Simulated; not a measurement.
**C₂H₃BrO: one species, many methods**

How much do the methods differ for C₂H₃BrO? The plan is to run it at one geometry with functionals of several rungs and with coupled cluster. The yardstick is the atomisation energy at the CCSD(T) limit.

Computed with an electronic-structure code, Gaussian basis. Level: functionals in def2-TZVPP, the program's frozen cores in correlated methods.

The runs, in order: LDA (SPW92), PBE-D4, revPBE-D4, BLYP-D4, r2SCAN-D4, B97M-V, PBE0-D4, B3LYP-D4, r2SCANh-D4, r2SCAN0-D4, HSE06-D4, BHLYP-D4, CAM-B3LYP-D4, LC-ωPBE, ωB97X-V, ωB97M-V, B2PLYP, PBE-QIDH; CCSD(T)/def2-SVP; CCSD(T)/def2-TZVPP; MP2/def2-QZVPP; extrapolation to the limit; RPA on PBE.

### 1 The relaxed structure

The geometry comes from an earlier relaxation with PBE0-D4 in a triple-zeta def2 set; it is a stationary point, not always the lowest conformer.

SMILES `CC(=O)Br`, 7 atoms, charge 0, spin multiplicity 1.

Atoms are counted from 1 here; the program's logs count them from 0.

Bond lengths: C1–C2 1.490 Å, C1–H5 1.089 Å, C1–H6 1.091 Å, C1–H7 1.091 Å, C2–O3 1.176 Å, C2–Br4 1.977 Å. Angles: C2–C1–H5 109.4°, C2–C1–H6 109.3°, C2–C1–H7 109.3°, H5–C1–H6 110.7°, H5–C1–H7 110.7°, H6–C1–H7 107.4°, C1–C2–O3 128.3°, C1–C2–Br4 111.6°, O3–C2–Br4 120.1°.

### 2 LDA

This LDA is Slater exchange with PW92 correlation.

in.yaml

```yaml
crystal:
  periodic: [false, false, false]
  atoms:
    - {symbol: C, position_ang: [0.317194, 0.588887, 0.223706]}
    - {symbol: C, position_ang: [-0.346369, -0.731430, 0.032419]}
    - {symbol: O, position_ang: [-0.610296, -1.539131, 0.844726]}
    - {symbol: Br, position_ang: [-0.791107, -1.052681, -1.866936]}
    - {symbol: H, position_ang: [0.547824, 0.728371, 1.279291]}
    - {symbol: H, position_ang: [-0.343547, 1.379716, -0.134817]}
    - {symbol: H, position_ang: [1.226312, 0.626258, -0.378390]}
basis:
  gaussian: {orbitals: def2-TZVPP}
hamiltonian: {xc: lda}
output: {orbitals: {seedname: orbitals}}
```

On the command line:

```
dft run in.yaml --threads 4 --pin off --events-out ev --progress --plain --max-ram 10444MiB
```

After this run come: PBE-D4 (GGA); revPBE-D4 (GGA); BLYP-D4 (GGA); r2SCAN-D4 (meta-GGA); B97M-V (meta-GGA); PBE0-D4 (hybrid); B3LYP-D4 (hybrid); r2SCANh-D4 (hybrid); r2SCAN0-D4 (hybrid); HSE06-D4 (hybrid); BHLYP-D4 (hybrid); CAM-B3LYP-D4 (range-separated); LC-ωPBE (range-separated); ωB97X-V (range-separated); ωB97M-V (range-separated); B2PLYP (double hybrid); PBE-QIDH (double hybrid); CCSD(T) in def2-SVP; CCSD(T) in def2-TZVPP; MP2 in def2-QZVPP; RPA on PBE orbitals.

Q: Predict the results of all the runs planned. Wanted: atomisation energy, CCSD(T)/CBS; farthest beyond LDA; mean size of error, GGA; mean size of error, meta-GGA; mean size of error, hybrid; mean size of error, range-separated; mean size of error, double hybrid; gap, smallest and largest; T1 diagnostic.

**Answer**, as computed:

| quantity | value |
| --- | --- |
| atomisation energy, CCSD(T)/CBS | 656.0 kcal/mol |
| functionals within 6.6 kcal/mol (1.0 %) | BLYP-D4, B97M-V, PBE0-D4, B3LYP-D4, r2SCANh-D4, CAM-B3LYP-D4, LC-ωPBE, ωB97X-V, ωB97M-V, B2PLYP, PBE-QIDH |
| farthest beyond LDA | BHLYP-D4 (-29.8 kcal/mol) |
| mean size of error, GGA | 13.9 kcal/mol |
| mean size of error, meta-GGA | 4.5 kcal/mol |
| mean size of error, hybrid | 8.9 kcal/mol |
| mean size of error, range-separated | 0.9 kcal/mol |
| mean size of error, double hybrid | 4.0 kcal/mol |
| gap, smallest and largest | 4.53 eV (LDA (SPW92)), 12.25 eV (LC-ωPBE) |
| T1 diagnostic | 0.0126 |
| triples share of the correlation energy | 4.1 % |

What this shows: The LDA atomisation energy is off by 114.4 kcal/mol (17 %): it overbinds. PBE-D4 misses by +27.5 kcal/mol. Double hybrids carry the basis error of their MP2 part in triple zeta, and no dispersion term here, so their miss is partly the set-up's. The rungs range-separated, double hybrid, meta-GGA miss on average by less than the doubt on the reference (6.6 kcal/mol), so they tie. Misses under about 6.6 kcal/mol are within the doubt on the reference itself, which lacks core-valence correlation, relativity and higher excitations, and its outer-core shells are covered unevenly. All levels share the lack of spin-orbit coupling, which lowers the free heavy atoms and so the true binding. Hartree-Fock recovers 70 % of the binding; the rest is correlation. CCSD(T) in def2-SVP is off by -32.5 kcal/mol, more than most functionals: a good method in a small basis is no reference. Orbital gaps span 4.5 to 12.3 eV; exact exchange widens them. Against the measured enthalpy of formation, CCSD(T)/CBS is off by -2.5 kcal/mol and PBE-D4 by -30.0 kcal/mol. Left out at every level are anharmonicity, which would lower the calculated values a little, and the spin-orbit lowering of the C, O, Br atoms, which would raise them by several kJ/mol an atom or more for Cl, Br and I; core-valence correlation, missing in the reference, would lower it. Correlated methods include outer-core shells of Br, which these sets cover unevenly.

**Sources of the measured values.**

From CRC Handbook of Chemistry and Physics, for the gas of C2H3BrO at 298.15 K: enthalpy of formation -190.4 kJ/mol.

Run times: 23 of the runs behind this (inputs of 7 atoms) took 0.75 to 48 s of wall time each (median 2.3 s), on 4 threads of Intel Xeon Platinum 8375C. For example: BLYP-D4/def2-TZVPP single point, 1.1 s; LC-wPBE/def2-TZVPP single point, 1.5 s; CAM-B3LYP-D4/def2-TZVPP single point, 2 s; r2SCAN0-D4/def2-TZVPP single point, 2.5 s; wB97M-V/def2-TZVPP single point, 4.7 s; PBE0-D4/def2-TZVP vibrational analysis, 48 s. Each time covers all that its run computed. The hosts were shared with other jobs. The program was a development build.
